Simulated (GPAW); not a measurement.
# HfB (Fm-3m) in GPAW: elastic constants with TASK

Aim: the elastic constants of HfB with TASK.

Everything below comes from runs of GPAW 26.7.0. Logs are shortened: lines on timing, memory, paths and dates and some standing lists are left out, and cuts for length are marked. The log counts tension as positive stress, the text compression.

## 1. Starting point

It takes space group Fm-3m (No. 225, cubic). The conventional cell has a = 4.620 Å, b = 4.620 Å, c = 4.620 Å, α = 90.00°, β = 90.00°, γ = 90.00°. Hf (site symmetry m-3m) has 6 B at 2.31 Å as nearest neighbours. B (site symmetry m-3m) has 6 Hf at 2.31 Å as nearest neighbours.

## 2. Elastic constants, TASK, 12.33 Å³/atom

run.py reads:

```python
import json
import numpy as np
import spglib
from ase.constraints import FixSymmetry
from ase.io import read, write
from ase.optimize import BFGS
from ase.stress import full_3x3_to_voigt_6_stress, voigt_6_to_full_3x3_strain, voigt_6_to_full_3x3_stress
from ase.units import GPa
from gpaw import GPAW, PW

atoms = read('HfB.xyz')

calc = GPAW(mode=PW(800),
            xc='MGGA_X_TASK+LDA_C_PW',
            kpts={'size': (7, 7, 7), 'gamma': True},
            occupations={'name': 'fermi-dirac', 'width': 0.05},
            nbands=17,
            convergence={'density': 1e-06, 'eigenstates': 1e-09},
            maxiter=150,
            txt='gpaw.txt')
atoms.calc = calc
atoms.set_constraint(FixSymmetry(atoms))
BFGS(atoms, trajectory='relax.traj', logfile='-').run(fmax=0.005, steps=40)
atoms.set_constraint()
energy = atoms.get_potential_energy()
forces = atoms.get_forces()
stress = atoms.get_stress()
calc.write('gs.gpw')
write('result.traj', atoms)
print('Cell:', atoms.cell.cellpar().round(4))
print(atoms.get_scaled_positions().round(5))

gpts = tuple(int(n) for n in calc.get_number_of_grid_points())
cell = atoms.cell[:].T
dataset = spglib.get_symmetry((atoms.cell[:], atoms.get_scaled_positions(), atoms.numbers), symprec=1e-4)
rotations = [cell @ w @ np.linalg.inv(cell) for w in dataset['rotations']]
strains, clamped, relaxed = [], [], []
for v in [0, 3]:
    for e in (-0.005, 0.005):
        voigt = np.zeros(6)
        voigt[v] = e
        F = voigt_6_to_full_3x3_strain(voigt)
        a = atoms.copy()
        a.set_cell(atoms.cell[:] @ F, scale_atoms=True)
        c = GPAW(mode=PW(800),
                 xc='MGGA_X_TASK+LDA_C_PW',
                 kpts={'size': (7, 7, 7), 'gamma': True},
                 occupations={'name': 'fermi-dirac', 'width': 0.05},
                 nbands=17,
                 convergence={'density': 1e-06, 'eigenstates': 1e-09},
                 maxiter=150,
                 gpts=gpts,
                 txt=f'strain-{v}{e:+.3f}.txt')
        a.calc = c
        s0 = s1 = a.get_stress() - stress
        BFGS(a, logfile=None).run(fmax=0.003, steps=25)
        s1 = a.get_stress() - stress
        print(v, e, 'clamped', (s0 / GPa).round(3), 'relaxed', (s1 / GPa).round(3), flush=True)
        for R in rotations:  # images under the point group
            eps = R @ (F - np.eye(3)) @ R.T
            strains.append(full_3x3_to_voigt_6_stress(eps) * [1, 1, 1, 2, 2, 2])
            for s, rows in ((s0, clamped), (s1, relaxed)):
                rows.append(full_3x3_to_voigt_6_stress(R @ voigt_6_to_full_3x3_stress(s) @ R.T))

C0, C = (np.linalg.lstsq(np.array(strains), np.array(s), rcond=None)[0].T / GPa for s in (clamped, relaxed))
print('Clamped-ion Cij (GPa):')
print(C0.round(1))
print('Relaxed-ion Cij (GPa):')
print(C.round(1))
json.dump({'clamped': C0.tolist(), 'relaxed': C.tolist()}, open('elastic.json', 'w'))
```

HfB.xyz reads:

```xyz
2
Lattice="0.0000000000 2.3100000000 2.3100000000 2.3100000000 0.0000000000 2.3100000000 2.3100000000 2.3100000000 0.0000000000" Properties=species:S:1:pos:R:3 pbc="T T T"
Hf     2.3100000000      2.3100000000      2.3100000000
B      0.0000000000      0.0000000000      0.0000000000
```

Potentials or basis: GPAW PAW data sets (gpaw-data 1.2.1), pw.

The run is started by

```sh
> OMP_NUM_THREADS=1 python run.py
```

gpaw.txt:

```text
__  _  _
 | _ |_)|_||  |
 |__||  | ||/\| - 26.7.0

Input parameters:
  mode=PW(ecut=800.0),
  convergence={'density': 1e-06, 'eigenstates': 1e-09},
  kpts=MonkhorstPack(size=(7, 7, 7), gamma=True),
  maxiter=150,
  nbands=17,
  occupations=Occupations(name='fermi-dirac', width=0.05),
  xc=XC(name='MGGA_X_TASK+LDA_C_PW')

Diagonalizing LCAO Hamiltonian
Converting LCAO to pw mode

               Hf

       B

Atoms  # Å, Bohr magnetons
|   | symbol |        x |        y |        z |    initial magnetic moments |
|---|--------|----------|----------|----------|-----------------------------|
| 0 |     Hf | 2.310000 | 2.310000 | 2.310000 | ( 0.0000,  0.0000,  0.0000) |
| 1 |      B | 0.000000 | 0.000000 | 0.000000 | ( 0.0000,  0.0000,  0.0000) |

Unit cell  # Å
| periodic |        x |        y |        z |  lengths |    angles |
|----------|----------|----------|----------|----------|-----------|
|      yes | 0.000000 | 2.310000 | 2.310000 | 3.266833 | 60.000000 |
|      yes | 2.310000 | 0.000000 | 2.310000 | 3.266833 | 60.000000 |
|      yes | 2.310000 | 2.310000 | 0.000000 | 3.266833 | 60.000000 |

Number of symmetries: 48
Symmetry operations  # r_c * U_cc + t_c -> r_c
|    | kind |            matrix            |
|----|------|------------------------------|
|  0 |  σ   |  1, 0, 0,  1, 0,-1,  1,-1, 0 |
|  1 |  C2  |  1, 0, 0,  1,-1, 0,  1, 0,-1 |
|  2 |  E   |  1, 0, 0,  0, 1, 0,  0, 0, 1 |
|  3 |  σ   |  1, 0, 0,  0, 0, 1,  0, 1, 0 |
|  4 |  C4  |  1, 0,-1,  1, 0, 0,  1,-1, 0 |
|  5 |  S6  |  1, 0,-1,  1,-1, 0,  1, 0, 0 |
|  6 |  σ   |  1, 0,-1,  0, 1,-1,  0, 0,-1 |
|  7 |  C3  |  1, 0,-1,  0, 0,-1,  0, 1,-1 |
|  8 |  S6  |  1,-1, 0,  1, 0, 0,  1, 0,-1 |
|  9 |  C4  |  1,-1, 0,  1, 0,-1,  1, 0, 0 |
| 10 |  C3  |  1,-1, 0,  0,-1, 1,  0,-1, 0 |
| 11 |  σ   |  1,-1, 0,  0,-1, 0,  0,-1, 1 |
| 12 |  σ   |  0, 1, 0,  1, 0, 0,  0, 0, 1 |
| 13 |  C4  |  0, 1, 0,  0, 1,-1, -1, 1, 0 |
| 14 |  C3  |  0, 1, 0,  0, 0, 1,  1, 0, 0 |
| 15 |  S6  |  0, 1, 0, -1, 1, 0,  0, 1,-1 |
| 16 |  C2  |  0, 1,-1,  1, 0,-1,  0, 0,-1 |
| 17 |  σ   |  0, 1,-1,  0, 1, 0, -1, 1, 0 |
| 18 |  S4  |  0, 1,-1,  0, 0,-1,  1, 0,-1 |
| 19 |  C4  |  0, 1,-1, -1, 1, 0,  0, 1, 0 |
| 20 |  C3  |  0, 0, 1,  1, 0, 0,  0, 1, 0 |
| 21 |  σ   |  0, 0, 1,  0, 1, 0,  1, 0, 0 |
| 22 |  S6  |  0, 0, 1,  0,-1, 1, -1, 0, 1 |
| 23 |  C4  |  0, 0, 1, -1, 0, 1,  0,-1, 1 |
| 24 |  S4  |  0, 0,-1,  1, 0,-1,  0, 1,-1 |
| 25 |  C3  |  0, 0,-1,  0, 1,-1,  1, 0,-1 |
| 26 |  C2  |  0, 0,-1,  0,-1, 0, -1, 0, 0 |
| 27 |  S6  |  0, 0,-1, -1, 0, 0,  0,-1, 0 |
| 28 |  S4  |  0,-1, 1,  1,-1, 0,  0,-1, 0 |
| 29 |  C4  |  0,-1, 1,  0, 0, 1, -1, 0, 1 |
| 30 |  C2  |  0,-1, 1,  0,-1, 0,  1,-1, 0 |
| 31 |  σ   |  0,-1, 1, -1, 0, 1,  0, 0, 1 |
| 32 |  C3  |  0,-1, 0,  1,-1, 0,  0,-1, 1 |
| 33 |  S6  |  0,-1, 0,  0, 0,-1, -1, 0, 0 |
| 34 |  S4  |  0,-1, 0,  0,-1, 1,  1,-1, 0 |
| 35 |  C2  |  0,-1, 0, -1, 0, 0,  0, 0,-1 |
| 36 |  C2  | -1, 1, 0,  0, 1, 0,  0, 1,-1 |
| 37 |  S6  | -1, 1, 0,  0, 1,-1,  0, 1, 0 |
| 38 |  S4  | -1, 1, 0, -1, 0, 1, -1, 0, 0 |
| 39 |  C3  | -1, 1, 0, -1, 0, 0, -1, 0, 1 |
| 40 |  S6  | -1, 0, 1,  0, 0, 1,  0,-1, 1 |
| 41 |  C2  | -1, 0, 1,  0,-1, 1,  0, 0, 1 |
| 42 |  C3  | -1, 0, 1, -1, 1, 0, -1, 0, 0 |
[... 70 lines left out ...]
    |   6s |  2.000 |      -5.097 |    1.397 |
    |   5p |  6.000 |     -35.599 |    1.307 |
    |   6p |  0.000 |      -1.401 |    1.307 |
    |   5d |  2.000 |      -2.699 |    1.334 |
    |    d |        |      24.513 |    1.334 |

    Using partial waves for Hf as LCAO basis

  B:
    name:    Boron
    Z:       5.0
    valence: 3
    core:    2
    charge:  0.0  # [|e|]
    compensation charges:
      type: gauss
      rc: 0.20  # [Å]
      lmax: 2
    cutoffs:
      filter: 1.14  # [Å]
      core: 1.38  # [Å]
    projectors
    | kind |    occ | energy [eV] | rcut [Å] |
    |------|--------|-------------|----------|
    |   2s |  2.000 |      -9.443 |    0.635 |
    |   2p |  1.000 |      -3.606 |    0.635 |
    |    s |        |      17.768 |    0.635 |
    |    p |        |      23.605 |    0.635 |
    |    d |        |       0.000 |    0.635 |

    Using partial waves for B as LCAO basis

Reference energy: -410555.604843  # eV

eigensolver:
  PPCG
  Converge bands: occupied
  niter=2

density mixing:
  MSR1-Mixer
  Pratt-step length: 0.05
  Maximum mixing coefficient: 0.75
  Old densities: 10
  SVD Regularization: 0.005
  Good broyden scale: 1.0
  Trust region scale: 1.0
  Backstep threshold: 4.0
  History deletion threshold: 6.0
  Fourier metric: weight=20.0, sigma=0.015

occupation numbers:
  Fermi-Dirac:
    width: 0.0500  # eV

poisson solver:
  ecut: 6400.0  # eV

xc functional:
  name: MGGA_X_TASK+LDA_C_PW with 2 nearest neighbor stencil

convergence criteria:
- Maximum integral of absolute [dens]ity change: 1e-06 electrons / valence electron
- Maximum integral of absolute [eigenst]ate change: 1e-09 eV^2 / valence electron
- Maximum [total energy] change in last 3 cyles: 0.0005 eV / valence electron
maximum number of iterations: 150

SCF iterations
|iter     | |      energy | eigst |  dens |
|---------|-|-------------|-------|-------|
|iter:   1| |   34.707453 | +0.04 |       |
|iter:   2| |   41.590184 | -0.77 | -1.06 |
|iter:   3| |   41.602713 | -1.78 | -1.11 |
|iter:   4| |   41.553470 | -2.15 | -1.45 |
|iter:   5| |   41.539564 | -2.77 | -1.87 |
|iter:   6| |   41.539208 | -4.57 | -2.70 |
|iter:   7| |   41.539015c| -4.79 | -3.04 |
|iter:   8| |   41.539014c| -6.73 | -4.04 |
|iter:   9| |   41.539014c| -7.61 | -4.64 |
|iter:  10| |   41.539014c| -9.75c| -5.64 |
|iter:  11| |   41.539014c| -9.70c| -6.13c|

Converged in 11 steps
Energy contributions relative to reference atoms: (reference = -410555.604843)

Energy contributions:
  Kinetic:          60.153048
  Coulomb:         -54.039829
  Zero:             -0.570561
  External:          0.000000
  Xc:               36.002364
  Entropy:          -0.012017
  Spinorbit:         0.000000
  ----------------------------
  Free energy:      41.533006
  Extrapolated:     41.539014

dipole moment: (-7.113801, -7.113801, -7.113801)  # |e|*Ang

Fermi level: 10.309
Eigenvalues  # (at kpt = [0.000, 0.000, 0.000])
| band index |      eig [eV] | occ [0-2] |
|------------|---------------|-----------|
|          0 |       -53.413 |     2.000 |
|          1 |       -20.524 |     2.000 |
|          2 |       -20.524 |     2.000 |
|          3 |       -20.524 |     2.000 |
|          4 |        -0.554 |     2.000 |
|          5 |        13.015 |     0.000 |
|          6 |        13.015 |     0.000 |
|          7 |        13.015 |     0.000 |
|          8 |        14.839 |     0.000 |
|          9 |        14.839 |     0.000 |
|         10 |        14.839 |     0.000 |
|         11 |        14.899 |     0.000 |
|         12 |        14.899 |     0.000 |
|        ... |               |           |
|         16 |        37.442 |     0.000 |

No gap
No difference between direct/indirect transitions

Forces  # eV/Ang
|        x |       y |       z |
|----------|---------|---------|
|  0.00000 | 0.00000 | 0.00000 |  # Hf   0
| -0.00000 | 0.00000 | 0.00000 |  # B    1

Stress tensor  # eV/Ang^3
|         x |         y |         z |
|-----------|-----------|-----------|
| -0.256068 |  0.000000 | -0.000000 |
|  0.000000 | -0.256068 |  0.000000 |
| -0.000000 |  0.000000 | -0.256068 |

# Writing to gs.gpw (mode='')
```

Wall time 7.4 min (1 thread of Arm Neoverse V1, shared host); peak memory 0.79 GiB.

Results:

| Property | Result |
| --- | --- |
| Free energy | 41.5330 eV |
| Pressure after relaxing | 41.0 GPa |
| Band gap on the k mesh | none (metal or under the smearing width) |
| Elastic constants C11, C12, C44 | 667, 110, 59 GPa |
| Voigt bulk modulus | 296 GPa |
| Bulk modulus (Hill) | 296 GPa |
| Shear modulus (Hill) | 117 GPa |
| Young's modulus | 309 GPa |
| Poisson's ratio (from the elastic constants) | 0.33 |

Caveat: the cell is more than 3 GPa from zero pressure, which shifts response properties; the density grid can change from cell to cell, which puts small steps into energies and stress; the pressure on the cell as given is tens of GPa; under pressure these are stress-strain coefficients; elastic constants of metals need much finer meshes, so these are rough; the PAW data sets were made with another functional, which shifts forces and pressure a little.
